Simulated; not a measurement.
# LaScSi: densities and their differences

For LaScSi at its listed geometry, this session asks how the density differs from that of free atoms, which states sit where, how the functional moves the density, how charge passes between sublattices and how compression changes the bonding charge.

Program: an electronic-structure code. Level of theory: DFT PBE, scalar-relativistic, plane waves, PAW. These are calculated values, not measurements.

### 1 The system as given

It takes space group I4/mmm (No. 139, tetragonal). The conventional cell has a = 4.353 Å, b = 4.353 Å, c = 16.285 Å, α = 90.00°, β = 90.00°, γ = 90.00°. Around La (site symmetry 4mm) lie 5 Si at 3.22 to 3.34 Å and 4 Sc at 3.61 Å. Around Sc (site symmetry mmm) lie 4 Si at 2.90 Å and 4 Sc at 3.08 Å. Si (site symmetry 4mm) has 4 Sc at 2.90 Å and 5 La at 3.22 to 3.34 Å as nearest neighbours.

Coordinates:

```cif
data_structure
_symmetry_space_group_name_H-M 'P 1'
_symmetry_Int_Tables_number 1
_cell_length_a 4.3532
_cell_length_b 4.3532
_cell_length_c 8.7051
_cell_angle_alpha 104.480
_cell_angle_beta 104.480
_cell_angle_gamma 90.000
_cell_volume 154.30
loop_
_atom_site_label
_atom_site_type_symbol
_atom_site_fract_x
_atom_site_fract_y
_atom_site_fract_z
_atom_site_occupancy
La1 La 0.32311 0.32311 0.64622 1
La2 La 0.67689 0.67689 0.35378 1
Sc1 Sc 0.50000 0.00000 0.00000 1
Sc2 Sc 0.00000 0.50000 0.00000 1
Si1 Si 0.11809 0.11809 0.23618 1
Si2 Si 0.88191 0.88191 0.76382 1
```

The structure comes from the Materials Project (structure only).

### 2 Ground state at the listed geometry

File input.yaml:

```yaml
crystal:
  lattice:
    - [0.0, -4.3531646388, 0.0]
    - [4.3531646388, 0.0, 0.0]
    - [-2.1765823194, 2.1765823194, 8.142662212]
  atoms:
    - { symbol: La, position: [0.32311232, 0.32311232, 0.64622464], spin: 1.0 }
    - { symbol: La, position: [0.67688768, 0.67688768, 0.35377536], spin: 1.0 }
    - { symbol: Sc, position: [0.5, 0.0, 0.0] }
    - { symbol: Sc, position: [0.0, 0.5, 0.0] }
    - { symbol: Si, position: [0.11808904, 0.11808904, 0.23617808] }
    - { symbol: Si, position: [0.88191096, 0.88191096, 0.76382192] }
magnetization:
  spin_polarized: true
basis:
  ecutwfc: 420
  fft_grid_basis: typed
kpoints:
  mp_grid: { grid: [8, 8, 8] }
hamiltonian:
  xc: pbe
  pseudopotentials: { kind: paw }
scf:
  occupations: { method: gaussian, width: 0.05 }
output:
  forces: true
  stress: true
  eigenvalues: true
  bader: true
  write_density: true
  volumetric_format: npy
  populations: true
  elf: true
```

Run with:

```
> dft run input.yaml --threads 2 --pin off --max-ram 4096MiB --backend cpu --events-out ev --progress --plain --runs-dir out
```

The log of the run (excerpt; [...] marks lines left out):

```text
Warning: RAYON_NUM_THREADS=2 ignored (pool sized by the plan → 2); use --threads N
La: projections on atomic orbitals take those of the free atom [Kr 4d10] 4f0 5s2 5p6 5d1 6s2, of charge +0.00 (hamiltonian.pseudopotentials.projection_atoms); the dataset's partial waves leave at most 1.9e-5 of an orbital's norm unspanned inside its sphere
[...]
Pseudopotentials: kind: paw
Pseudopotential: La, paw, valence charge 11, recommended cutoff 420 eV (normal), La.paw
Pseudopotential: Sc, paw, valence charge 11, recommended cutoff 420 eV (normal), Sc.paw
Pseudopotential: Si, paw, valence charge 4, recommended cutoff 420 eV (normal), Si.paw
Functional definition: PBE
[...]
Crystal: 6 atoms, lattice volume = 154.304 Å³
[...]
        0.000000      -0.000000      -0.907052
  P = ⅓ Tr σ = -0.7164 GPa (-7.164 kbar)
--- Band table (eV; the first three rows and the last of 118) ---
[...]
--- Löwdin populations: 6 sites ---
  site symbol       q [e]    m [muB]
     0     La     10.8480     0.5121
     1     La     10.8480     0.5121
     2     Sc     10.4027     0.1816
     3     Sc     10.4027     0.1816
     4     Si      4.6224    -0.0174
     5     Si      4.6224    -0.0174
  spilling = 0.004882 (of n_electrons = 52.000000)
--- Bader charges: 6 sites ---
  site symbol  charge [e]  shift [e]    m [muB]
     0     La      1.0998     0.0000     0.4048
     1     La      1.0998     0.0000     0.4048
     2     Sc      0.9418     0.0002     0.1736
     3     Sc      0.9418     0.0002     0.1736
     4     Si     -2.0416     0.0002     0.1275
     5     Si     -2.0416     0.0002     0.1275
  estimated error of the sums over rays = 5.5e-4 e
```

Wall time 1.8 min (2 threads of Arm Neoverse N1, shared host); peak memory 0.74 GiB.

### 3 The fields of the base run

Axes a, b and c in the maps are those of this run's conventional cell (a, b, c = 4.353, 4.353, 16.285 Å).

Density in a lattice plane of the grid's cell (edges 4.35 and 16.29 Å, at 0.000 of the third edge), which holds La and Sc and Si.

Ten even steps from '0' (0.06 e/Å³) to '9' (7.42 e/Å³):
```
000100
000000
000000
000000
000000
110001
210001
000000
000100
002920
000100
000000
210001
110001
000000
000000
000000
000000
000100
002920
```
Columns run along the first of these edges and rows up along the second, over one cell in 6 and 20 even steps from the bottom left corner. Atoms in the plane (fractional): La at (0.00, 0.32), La at (0.00, 0.68), Sc at (0.50, 0.50), Sc at (0.50, 0.00), Si at (0.00, 0.12), Si at (0.00, 0.88).

ELF in the same plane.

Ten even steps from ' ' (0.00) to '@' (0.88):
```
%%##..++..##
--%%##::##%%
++%%**::**%%
####==::==##
++::::++::::
--@@..::..@@
++@@..::..@@
==....::....
##==..++..==
@@==%%  %%==
##==..++..==
==....::....
++@@..::..@@
--@@..::..@@
++::::++::::
####==::==##
++%%**::**%%
--%%##::##%%
%%##..++..##
==..##  ##..
```
Columns run along the first of these edges and rows up along the second, over one cell in 6 and 20 even steps from the bottom left corner. Atoms in the plane (fractional): La at (0.00, 0.32), La at (0.00, 0.68), Sc at (0.50, 0.50), Sc at (0.50, 0.00), Si at (0.00, 0.12), Si at (0.00, 0.88).

Both are smooth fields of the valence electrons: close to the nuclei they are not physical.

Spin density (up less down) in a lattice plane of the grid's cell (edges 4.35 and 16.29 Å, at 0.000 of the third edge), which holds La and Sc and Si.

Ten even steps from '0' (0.00 e/Å³) to '9' (0.08 e/Å³):
```
000000
000000
000000
012321
024442
232323
031013
011011
111011
000900
111011
011011
031013
232323
024442
012321
000000
000000
000000
001910
```
Columns run along the first of these edges and rows up along the second, over one cell in 6 and 20 even steps from the bottom left corner. Atoms in the plane (fractional): La at (0.00, 0.32), La at (0.00, 0.68), Sc at (0.50, 0.50), Sc at (0.50, 0.00), Si at (0.00, 0.12), Si at (0.00, 0.88).

The highest ELF values outside the cores: 0.88 between the atoms, 2.2 Å from Sc; 0.84 beside Si, off the lines to its neighbours, 1.0 Å from Si; 0.80 in the shell around Si, 1.1 Å from Si.

The reference for the deformation density is the superposition of neutral spherical atoms (taken from a run stopped after its first cycle, not shown).

Deformation density: the crystal less neutral atoms. These are valence pseudo-densities (PAW): inside the atomic spheres they are not the true ones.

Deformation density in a lattice plane of the grid's cell (edges 4.35 and 4.35 Å, at 0.000 of the third edge), which holds Sc.

Values in 10⁻³ e/Å³, 12 rows by 12 columns:
```
  7.35   3.46  -9.66 -32.93 -54.38 -40.83 -26.29 -40.83 -54.38 -32.93  -9.66   3.46
 -7.56  -9.66 -16.57 -28.70 -36.50 -18.54  12.04 -18.54 -36.50 -28.70 -16.57  -9.66
-33.20 -32.93 -28.70 -22.46 -15.51  -2.56   7.08  -2.56 -15.51 -22.46 -28.70 -32.93
-48.86 -54.38 -36.50 -15.51   2.77  15.78  21  15.78   2.77 -15.51 -36.50 -54.38
-23.74 -40.83 -18.54  -2.56  15.78  29.14  33.84  29.14  15.78  -2.56 -18.54 -40.83
-94.24 -26.29  12.04   7.08  21  33.84  38.48  33.84  21   7.08  12.04 -26.29
-23.74 -40.83 -18.54  -2.56  15.78  29.14  33.84  29.14  15.78  -2.56 -18.54 -40.83
-48.86 -54.38 -36.50 -15.51   2.77  15.78  21  15.78   2.77 -15.51 -36.50 -54.38
-33.20 -32.93 -28.70 -22.46 -15.51  -2.56   7.08  -2.56 -15.51 -22.46 -28.70 -32.93
 -7.56  -9.66 -16.57 -28.70 -36.50 -18.54  12.04 -18.54 -36.50 -28.70 -16.57  -9.66
  7.35   3.46  -9.66 -32.93 -54.38 -40.83 -26.29 -40.83 -54.38 -32.93  -9.66   3.46
 11.73   7.35  -7.56 -33.20 -48.86 -23.74 -94.24 -23.74 -48.86 -33.20  -7.56   7.35
```
Columns run along the first of these edges and rows up along the second, over one cell in 12 and 12 even steps from the bottom left corner. Atoms in the plane (fractional): Sc at (0.50, 0.00), Sc at (0.00, 0.50).

Sc–Si (2.90 Å): Δρ is +0.03 e/Å³ at the midpoint.
Sc–Sc (3.08 Å): Δρ is −0.02 e/Å³ at the midpoint.
La–Si (3.22 Å): Δρ is +0.02 e/Å³ at the midpoint, so little bond charge builds up halfway.
Outside the cores the largest gain is 0.04 e/Å³, 1.3 Å from a Si nucleus, and the largest loss 0.05 e/Å³, at the edge of the Sc core regions.
In all about 0.19 e an atom is rearranged against the free atoms.
Bader charges: La +1.10, Sc +0.94 and Si −2.04 e.

**Does the calculation give a gap?**

It is metallic at this level of theory.

### 4 Energy-resolved densities and projections

The windows are set from the levels of the base run, in eV from its Fermi level.

File input.yaml:

```yaml
crystal:
  lattice:
    - [0.0, -4.3531646388, 0.0]
    - [4.3531646388, 0.0, 0.0]
    - [-2.1765823194, 2.1765823194, 8.142662212]
  atoms:
    - { symbol: La, position: [0.32311232, 0.32311232, 0.64622464], spin: 0.19 }
    - { symbol: La, position: [0.67688768, 0.67688768, 0.35377536], spin: 0.19 }
    - { symbol: Sc, position: [0.5, 0.0, 0.0], spin: 0.13 }
    - { symbol: Sc, position: [0.0, 0.5, 0.0], spin: 0.13 }
    - { symbol: Si, position: [0.11808904, 0.11808904, 0.23617808], spin: -0.01 }
    - { symbol: Si, position: [0.88191096, 0.88191096, 0.76382192], spin: -0.01 }
magnetization:
  spin_polarized: true
basis:
  ecutwfc: 420
  fft_grid_basis: typed
kpoints:
  mp_grid: { grid: [8, 8, 8] }
hamiltonian:
  xc: pbe
  pseudopotentials: { kind: paw }
scf:
  occupations: { method: gaussian, width: 0.05 }
  n_extra_bands: 8
output:
  forces: true
  stress: false
  eigenvalues: true
  bader: false
  write_density: false
  volumetric_format: npy
  populations: true
  band_densities:
    - { e_range: [-0.25, 0.25] }
    - { e_range: [-1.2, 0.0] }
    - { e_range: [-3.7, -2.45] }
    - { e_range: [-2.45, -1.23] }
    - { e_range: [-8.09, -6.42] }
    - { e_range: [-16.76, -16.02] }
  dos:
    e_range: [-30, 8]
    de: 0.02
    method: { smearing: { sigma: 0.03, scheme: gaussian } }
    projected: { site_lists: { La: [La], Sc: [Sc], Si: [Si] } }
checkpoint:
  read: start.run
  write: ck
  compress: false
  write_wavefunctions: false
  write_every: 100000
```

Run with:

```
> dft run input.yaml --threads 2 --pin off --max-ram 4096MiB --backend cpu --events-out ev --progress --plain --runs-dir out
```

The log of the run (excerpt; [...] marks lines left out):

```text
Warning: checkpoint.read: spin seed differs: saved 8c9145bbfae0…, current 7a7e7191dfaf…; the loaded state replaces the seed-built initial guess (but the starting_ns of a DFT+U solve that opens without the state's occupation matrices), so the run may converge into the producing seed's [...]
Warning: RAYON_NUM_THREADS=2 ignored (pool sized by the plan → 2); use --threads N
[...]
  spilling = 0.004882 (of n_electrons = 52.000000)
--- Band densities, each state counted as filled ---
  window                                       electrons  max residual (eV)  cut levels
  e_range: [-0.25, 0.25]             1.839844 + 1.337891             1.7e-4           0
  e_range: [-1.2, 0]                 3.273438 + 2.214844             1.9e-6           0
  e_range: [-3.7, -2.45]             1.804688 + 1.562500             1.7e-6           0
  e_range: [-2.45, -1.23]            3.570312 + 3.423828             2.4e-6           0
  e_range: [-8.09, -6.42]            2.000000 + 2.000000             6.2e-7           0
  e_range: [-16.76, -16.02]          6.000000 + 6.000000             3.8e-7           0
```

Wall time 45 s (2 threads of Arm Neoverse N1, shared host); peak memory 0.73 GiB.

| window (eV from the Fermi level) | what it holds | electrons a cell | main Löwdin character |
| --- | --- | --- | --- |
| −16.8 to −16.0 eV | a separate group of bands (semicore or deep states) | 12.00 | La 5p (over 95 %) |
| −8.1 to −6.4 eV | a separate group of bands | 4.00 | Si 3s (65 %), La 5d (10 %) and Sc 4s (10 %) |
| −3.7 to −2.5 eV | the lower third of the occupied valence band | 3.37 | Si 3p (45 %), La 5d (20 %) and Sc 4s (15 %) |
| −2.5 to −1.2 eV | the middle third of the occupied valence band | 6.99 | Si 3p (50 %), La 5d (20 %) and Sc 3d (20 %) |
| −1.2 to 0.0 eV | the filled states just under the Fermi level | 5.49 | La 5d (35 %), Sc 3d (30 %) and Si 3p (25 %) |
| −0.25 to +0.25 eV | the states at the Fermi level | 3.18 | Sc 3d (45 %) and La 5d (40 %) |

Density of the states at the Fermi level, scaled to one electron a cell, in a lattice plane of the grid's cell (edges 4.35 and 4.35 Å, at 0.000 of the third edge), which holds Sc.

Ten even steps from '0' (2.39 × 10⁻³ per Å³) to '9' (98.45 × 10⁻³ per Å³):
```
000000001357875310000000
000000012355555321000000
000000011222122211000000
000000011110001111000000
000000000000000000000000
001111000000000000011110
122211000000000000011222
445310000000000000001354
776310000000000000001367
996200000000000000000269
776310000000000000001367
445310000000000000001354
122211000000000000011222
001111000000000000011110
000000000000000000000000
000000011110001111000000
000000011222122211000000
000000012355555321000000
000000001357875310000000
000000000258985200000000
```
Columns run along the first of these edges and rows up along the second, over one cell in 24 and 20 even steps from the bottom left corner. Atoms in the plane (fractional): Sc at (0.50, 0.00), Sc at (0.00, 0.50).

Projected on a minimal set of atomic orbitals (Löwdin), they are Sc 3d (45 %) and La 5d (40 %). In space (atomic cells sized by Bader volumes) the density divides as Sc about 40 %, La about 40 % and Si about 20 %. Its net spin polarisation is +16 % (up less down). 

(Continued in part 2 of 3.)
